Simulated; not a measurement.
# NbN: stress in a strained cell

NbN is deformed so: equal xx and yy strain of -2 %. What stress and forces result, by LAPW, PAW and all-electron datasets made for the crystal?

Program: an electronic-structure code. Level of theory: DFT PBE, scalar-relativistic. These are calculated values, not measurements.

**1. The system as given**

Symmetry: P6_3/mmc, No. 194, hexagonal system. The conventional cell has a = 2.967 Å, b = 2.967 Å, c = 5.538 Å, α = 90.00°, β = 90.00°, γ = 120.00°. Around Nb (site symmetry -6m2) lie 6 N at 2.20 Å. N (site symmetry -3m) has 6 Nb at 2.20 Å as nearest neighbours.

As a file:

```cif
data_structure
_symmetry_space_group_name_H-M 'P6_3/mmc'
_symmetry_Int_Tables_number 194
_cell_length_a 2.9670
_cell_length_b 2.9670
_cell_length_c 5.5380
_cell_angle_alpha 90.000
_cell_angle_beta 90.000
_cell_angle_gamma 120.000
_cell_volume 42.22
loop_
_atom_site_label
_atom_site_type_symbol
_atom_site_symmetry_multiplicity
_atom_site_Wyckoff_symbol
_atom_site_fract_x
_atom_site_fract_y
_atom_site_fract_z
_atom_site_occupancy
Nb1 Nb 2 c 0.33333 0.66667 0.25000 1
N1 N 2 a 0.00000 0.00000 0.00000 1
```

The file gives the conventional cell by its symmetry; the runs use the cell typed in the input.

Atoms are numbered in the order of the input: Nb1, Nb2, N3, N4.

**2. The deformed structure**

Space group P6_3/mmc before, P6_3/mmc after.

**3. LAPW, all electrons**

input.yaml reads:

```yaml
crystal:
  lattice:
    - [2.9076611148, 0.0, 0.0]
    - [-1.4538305574, 2.5181083909, 0.0]
    - [0.0, 0.0, 5.538]
  atoms:
    - { symbol: Nb, position: [0.3333333333, 0.6666666667, 0.25] }
    - { symbol: Nb, position: [0.6666666667, 0.3333333333, 0.75] }
    - { symbol: "N", position: [0.0, 0.0, 0.0] }
    - { symbol: "N", position: [0.0, 0.0, 0.5] }
kpoints:
  mp_grid: { grid: [14, 14, 7] }
  band_path:
    path:
      - [0.0, 0.0, 0.0]
      - [0.5, 0.0, 0.0]
      - [0.3333333333, 0.3333333333, 0.0]
      - [0.0, 0.0, 0.0]
      - [0.0, 0.0, 0.5]
      - [0.5, 0.0, 0.5]
      - [0.3333333333, 0.3333333333, 0.5]
      - [0.0, 0.0, 0.5]
      - [0.5, 0.0, 0.5]
    npoints: 5
scf:
  occupations: { method: fermi_dirac, width: 0.05 }
hamiltonian:
  xc: pbe
  pseudopotentials: { kind: all_electron, lapw: { basis_error: 0.0005 } }
output:
  forces: true
  stress: true
  eigenvalues: true
```

The run is started by

```console
> dft run input.yaml --threads 1 --pin off --max-ram 4096MiB --backend cpu --events-out ev --progress --plain --runs-dir out
```

Log, cut to the lines that bear on the results:

```text
LAPW: plane waves up to 9.519 Å⁻¹, error target 5.0e-4 eV per atom; small_component_spin mean_spin; N in spheres of 0.991 Å, 7 of its electrons in bands, Dirac shells []; Nb in spheres of 1.185 Å, 31 of its electrons in bands, Dirac shells []
[...]
Pseudopotentials: kind: all_electron
Pseudopotential: Nb, LAPW, valence charge 31, Koelling and Harmon's equation, gaussian nucleus
Pseudopotential: N, LAPW, valence charge 7, Koelling and Harmon's equation, gaussian nucleus
Functional definition: PBE
[...]
Crystal: 4 atoms, lattice volume = 40.548 Å³
Basis set: ecut = 345.2319408312913 eV, 623 PW (Γ), exchange–correlation at level 2
Bands: 46, of which v1, the nominal top of the filled ones, is band 38 counted from 1 (37 counted from 0)
Symmetry: 24 space group operations
Space group: P63/mmc (ITA 194), of the structure as read, at distance tolerance 3.4e-5 Å
k-points: 96 of 1372
[...]
SCF iter   1: F=—  HF=-210882.162785 eV  |F-HF|=—  |Δ(HF+E_count)|=         —  Δρ=1.66e-1  dr2=1.30e1  ethr=1.71e-2  ⟨swp⟩=2.0  Hψ=29264  notcnv=0
[...]
the basis was enlarged: its passes take 939.2 KiB over the memory plan, 1 of 1 planned eigensolver slots
[...]
SCF iter   9: F=-210876.020601 eV  HF=-210876.020601 eV  |F-HF|=4.30e-8  |Δ(HF+E_count)|=   1.46e-7  Δρ=7.71e-6  dr2=2.76e-8  ethr=4.39e-10  ⟨swp⟩=2.0  Hψ=13463  notcnv=0
[...]
NSCF: frozen V_eff on 41 k-points
SCF converged after 9 iterations
Free energy (F): -210876.020601 eV
[...]
E sigma→0 (E₀):  -210876.018019 eV
Entropy (-TS):   -0.005165 eV (-1.291 meV/atom)
Fermi energy:    23.185002 eV
[...]
--- Forces (eV/Å), atoms counted from 1 ---
  atom   1  Nb     0.00000000    -0.00000000     0.00000000
  atom   2  Nb     0.00000000     0.00000000     0.00000000
  atom   3  N     -0.00000000     0.00000000    -0.00000000
  atom   4  N      0.00000000     0.00000000     0.00000000
[...]
--- Stress (GPa, compression-positive) ---
       23.891035       0.000000       0.000000
       -0.000000      23.891035       0.000000
        0.000000       0.000000      13.370892
  P = ⅓ Tr σ = 20.3843 GPa (203.843 kbar)
--- Band table (eV; the first three rows and the last of 96) ---
[...]
```

Run time: 70 s. Hardware: 1 thread of Arm Neoverse V2, shared host; peak memory 0.74 GiB.

Result: pressure 20.38 GPa; no gap.

**4. PAW on the default files**

input.yaml reads:

```yaml
crystal:
  lattice:
    - [2.9076611148, 0.0, 0.0]
    - [-1.4538305574, 2.5181083909, 0.0]
    - [0.0, 0.0, 5.538]
  atoms:
    - { symbol: Nb, position: [0.3333333333, 0.6666666667, 0.25] }
    - { symbol: Nb, position: [0.6666666667, 0.3333333333, 0.75] }
    - { symbol: "N", position: [0.0, 0.0, 0.0] }
    - { symbol: "N", position: [0.0, 0.0, 0.5] }
kpoints:
  mp_grid: { grid: [14, 14, 7] }
scf:
  occupations: { method: fermi_dirac, width: 0.05 }
hamiltonian:
  xc: pbe
  pseudopotentials: { kind: paw }
output:
  forces: true
  stress: true
  eigenvalues: true
  efg: { contact_densities: true }
```

The run is started by

```console
> dft run input.yaml --threads 1 --pin off --max-ram 4096MiB --backend cpu --events-out ev --progress --plain --runs-dir out
```

Log, cut to the lines that bear on the results:

```text
Nb: output.efg is read without spin–orbit coupling, which moves field gradients at and beside such atoms by some per cent and up to a factor of two; PAW files take it under magnetization.noncollinear and magnetization.spin_orbit
[...]
Pseudopotentials: kind: paw
Pseudopotential: Nb, paw, valence charge 13, recommended cutoff 420 eV (normal)
Pseudopotential: N, paw, valence charge 5, recommended cutoff 420 eV (normal)
Functional definition: PBE
[...]
Crystal: 4 atoms, lattice volume = 40.548 Å³
Basis set: ecut = 420 eV, 787 PW (Γ), exchange–correlation on 40×40×80 points (8 copies of the dense FFT grid, shifted against one another)
Bands: 22, of which v1, the nominal top of the filled ones, is band 18 counted from 1 (17 counted from 0)
Symmetry: 24 space group operations
Space group: P63/mmc (ITA 194), of the structure as read, at distance tolerance 3.4e-5 Å
k-points: 96 of 1372
[...]
--- Stress (GPa, compression-positive) ---
       23.841657       0.000000       0.000000
       -0.000000      23.841657       0.000000
        0.000000       0.000000      13.400690
  P = ⅓ Tr σ = 20.3613 GPa (203.613 kbar)
--- PAW observables at the nuclei: V_zz in 10²¹ V/m², potentials from the cell's mean, atoms counted from 1 ---
  atom   1  Nb V_zz =    +3.697451   η = 0.0000   by run symmetry: allowed
            electrostatic potential = -6146.833283 V   contact ρ = 540905.494607 e/Å³
  atom   2  Nb V_zz =    +3.697451   η = 0.0000   by run symmetry: allowed
            electrostatic potential = -6146.833283 V   contact ρ = 540905.494607 e/Å³
  atom   3  N  V_zz =    -0.541060   η = 0.0000   by run symmetry: allowed
            electrostatic potential = -527.211923 V   contact ρ = 1414.128425 e/Å³
  atom   4  N  V_zz =    -0.541060   η = 0.0000   by run symmetry: allowed
            electrostatic potential = -527.211923 V   contact ρ = 1414.128425 e/Å³
--- Band table (eV; the first three rows and the last of 96) ---
[... band rows left out ...]
[...]
```

Wall time 4.6 s (1 thread of Arm Neoverse V2, shared host); peak memory 0.38 GiB.

This run gives: pressure 20.36 GPa; no gap; Vzz Nb1 3.70 (η = 0.00), N3 -0.54 (η = 0.00) (10²¹ V/m²).

**5. Datasets made for this crystal**

Changes to input.yaml since step 4:

```diff
@@ -16,3 +16,3 @@
   xc: pbe
-  pseudopotentials: { kind: paw }
+  pseudopotentials: { kind: all_electron, datasets: crystal }
 output:
```

The run is started by

```console
> dft run input.yaml --threads 1 --pin off --max-ram 4096MiB --backend cpu --events-out ev --progress --plain --runs-dir out
```

Log, cut to the lines that bear on the results:

```text
[...]
band count auto-derived: 29 (N_el = 36.0; filled up to band 18; 22 by the electrons, moments and atoms)
Nb: output.efg is read without spin–orbit coupling, which moves field gradients at and beside such atoms by some per cent and up to a factor of two; PAW files take it under magnetization.noncollinear and magnetization.spin_orbit
[...]
Pseudopotentials: kind: all_electron
Pseudopotential: Nb, paw, valence charge 13, recommended cutoff 360 eV (normal), Koelling and Harmon's equation, gaussian nucleus
Pseudopotential: N, paw, valence charge 5, recommended cutoff 360 eV (normal), Koelling and Harmon's equation, gaussian nucleus
Functional definition: PBE
[...]
Crystal: 4 atoms, lattice volume = 40.548 Å³
Basis set: ecut = 360 eV, 647 PW (Γ), exchange–correlation on 36×36×72 points (8 copies of the dense FFT grid, shifted against one another)
[...]
--- Stress (GPa, compression-positive) ---
       23.891898      -0.000000       0.000000
        0.000000      23.891898       0.000000
        0.000000       0.000000      13.372029
  P = ⅓ Tr σ = 20.3853 GPa (203.853 kbar)
--- PAW observables at the nuclei: V_zz in 10²¹ V/m², potentials from the cell's mean, atoms counted from 1 ---
  atom   1  Nb V_zz =    +3.725160   η = 0.0000   by run symmetry: allowed
            electrostatic potential = -6146.870052 V   contact ρ = 540965.277981 e/Å³
  atom   2  Nb V_zz =    +3.725160   η = 0.0000   by run symmetry: allowed
            electrostatic potential = -6146.870052 V   contact ρ = 540965.277981 e/Å³
  atom   3  N  V_zz =    -0.543942   η = 0.0000   by run symmetry: allowed
            electrostatic potential = -527.242127 V   contact ρ = 1414.390979 e/Å³
  atom   4  N  V_zz =    -0.543942   η = 0.0000   by run symmetry: allowed
            electrostatic potential = -527.242127 V   contact ρ = 1414.390979 e/Å³
--- Band table (eV; the first three rows and the last of 96) ---
[... band rows left out ...]
[...]
```

Run time: 23 s. Hardware: 1 thread of Arm Neoverse V2, shared host; peak memory 0.76 GiB.

Result: pressure 20.39 GPa; no gap; Vzz Nb1 3.73 (η = 0.00), N3 -0.54 (η = 0.00) (10²¹ V/m²).

**6. Side by side**

Stress (GPa, compression positive):

| method | xx | yy | zz | yz | xz | xy |
| --- | --- | --- | --- | --- | --- | --- |
| LAPW | 23.89 | 23.89 | 13.37 | 0.00 | 0.00 | 0.00 |
| PAW | 23.84 | 23.84 | 13.40 | 0.00 | 0.00 | 0.00 |
| crystal datasets | 23.89 | 23.89 | 13.37 | 0.00 | 0.00 | 0.00 |

| method | pressure (GPa) | Vzz Nb1 (10²¹ V/m²) | Vzz N3 (10²¹ V/m²) | SCF cycles, all passes |
| --- | --- | --- | --- | --- |
| LAPW | 20.38 | – | – | 9 |
| PAW | 20.36 | 3.70 | -0.54 | 6 |
| crystal datasets | 20.39 | 3.73 | -0.54 | 9 |

**7. Summary of results**

| quantity | value |
| --- | --- |
| pressure | LAPW 20.38, PAW 20.36, crystal datasets 20.39 GPa |
| largest shear or deviatoric stress (LAPW) | 7.01 GPa |

**Reading.** The largest part of the stress beyond the pressure is 7.01 GPa in size, in the zz component; the atoms are carried along and not relaxed. No run of the undeformed cell stands beside it, so the pressure holds what the given cell had before the change. PAW: stress within 0.05 GPa of LAPW. Crystal datasets: stress within 0.01 GPa of LAPW.
